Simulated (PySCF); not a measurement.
# C₂F₄O: geometry, NMR shifts

What NMR shifts should C₂F₄O (`O=C(F)C(F)(F)F`) show?

The runs use PySCF 2.14.0, with density-fitted response routines of our own; the level of theory stands in each step. All values are computed, except where a source is named. Atoms are numbered from 0 throughout.

## Step 1: The molecule as given

7 atoms, charge 0, multiplicity 1; geometry from: GFN2-xTB. The atoms were then displaced at random by about 0.01 Å, so the start is not that level's minimum.

Bonds of the start (Å): O0–C1 1.16, C1–F2 1.32, C1–C3 1.52, C3–F4 1.33, C3–F5 1.35, C3–F6 1.34.

## Step 2: Relaxing the molecule at PBE0-D3(BJ)/def2-SVP

What the job is given:

```
{"job": {"xc": "PBE0", "basis": "def2-SVP", "d3": "d3bj", "grid": 1, "shake": 0.01, "kind": "geom"}, "charge": 0, "multiplicity": 1}
O      1.273810     1.189070    -0.770900
C      0.845860     0.218050    -0.302710
F      1.597810    -0.854290    -0.103660
C     -0.565510    -0.073840     0.173800
F     -0.624850    -0.393450     1.463910
F     -1.124370    -1.096170    -0.501910
F     -1.368810     0.981530    -0.008470
```

Run with:

```
$ OMP_NUM_THREADS=1 python probes_run.py task.json out
```

The driver reads the jobs from task.json and runs them one after another.

**Question.** This job is followed by: GIAO PBE0/pcSseg-0 NMR shielding, non-relativistic, gas phase. What will the session give for the following? rotational constants (main isotopes); ¹³C shifts against TMS (PBE0/pcSseg-0); ¹⁷O shifts against H2O (PBE0/pcSseg-0); ¹⁹F shifts against CFCl3 (PBE0/pcSseg-0, means over atoms taken as alike).

**Answer**, as computed:

| quantity | value |
| --- | --- |
| rotational constants (main isotopes) | 3.87, 2.51, 2.07 GHz |
| ¹³C shifts against TMS (PBE0/pcSseg-0) | 174.2, 137.7 ppm |
| ¹⁷O shifts against H2O (PBE0/pcSseg-0) | 521.0 ppm |
| ¹⁹F shifts against CFCl3 (PBE0/pcSseg-0, means over atoms taken as alike) | 43.0, -89.9 ppm |
| measured, and computed on the same scale | F4 δ -76.0, -89.9; F2 δ 15.0, 43.0 ppm |

**Reading.** The optimisation took 7 steps and gained 0.092 eV; among the close pairs (by a distance rule), C3–F6 changed most, from 1.339 to 1.317 Å. No frequency check was run at this level, so the end point may be a saddle. At PBE0/pcSseg-0: The widest tensor belongs to O0: span 795 ppm, with a paramagnetic part of -581 ppm. Against the measured ¹⁹F shifts the unscaled results are off by 20.9 ppm on average (signed mean +7.0, 2 signals). Vibration, temperature and solvent are missing from the calculation, so part of the miss against the measured shifts is not the functional's.

**Sources of the measured values.**

Wikipedia, Fluorine-19 nuclear magnetic resonance spectroscopy reports: ¹⁹F shift of F4, F5, F6 against CFCl3 (phase not stated) -76 ppm.

From E. Pretsch, P. Bühlmann, M. Badertscher, Structure Determination of Organic Compounds, 4th ed., Springer 2009, for a solution: ¹⁹F shift of F2 against CFCl3 15 ppm.

Wall-clock times with 7 atoms in the input: PBE0/pcSseg-0 NMR shielding, 3.5 s; PBE0-D3(BJ)/def2-SVP geometry optimisation, 24 s. They ran on one thread of Arm Neoverse V1. Each time covers all that its run computed. The hosts were shared with other jobs, which can slow a run.
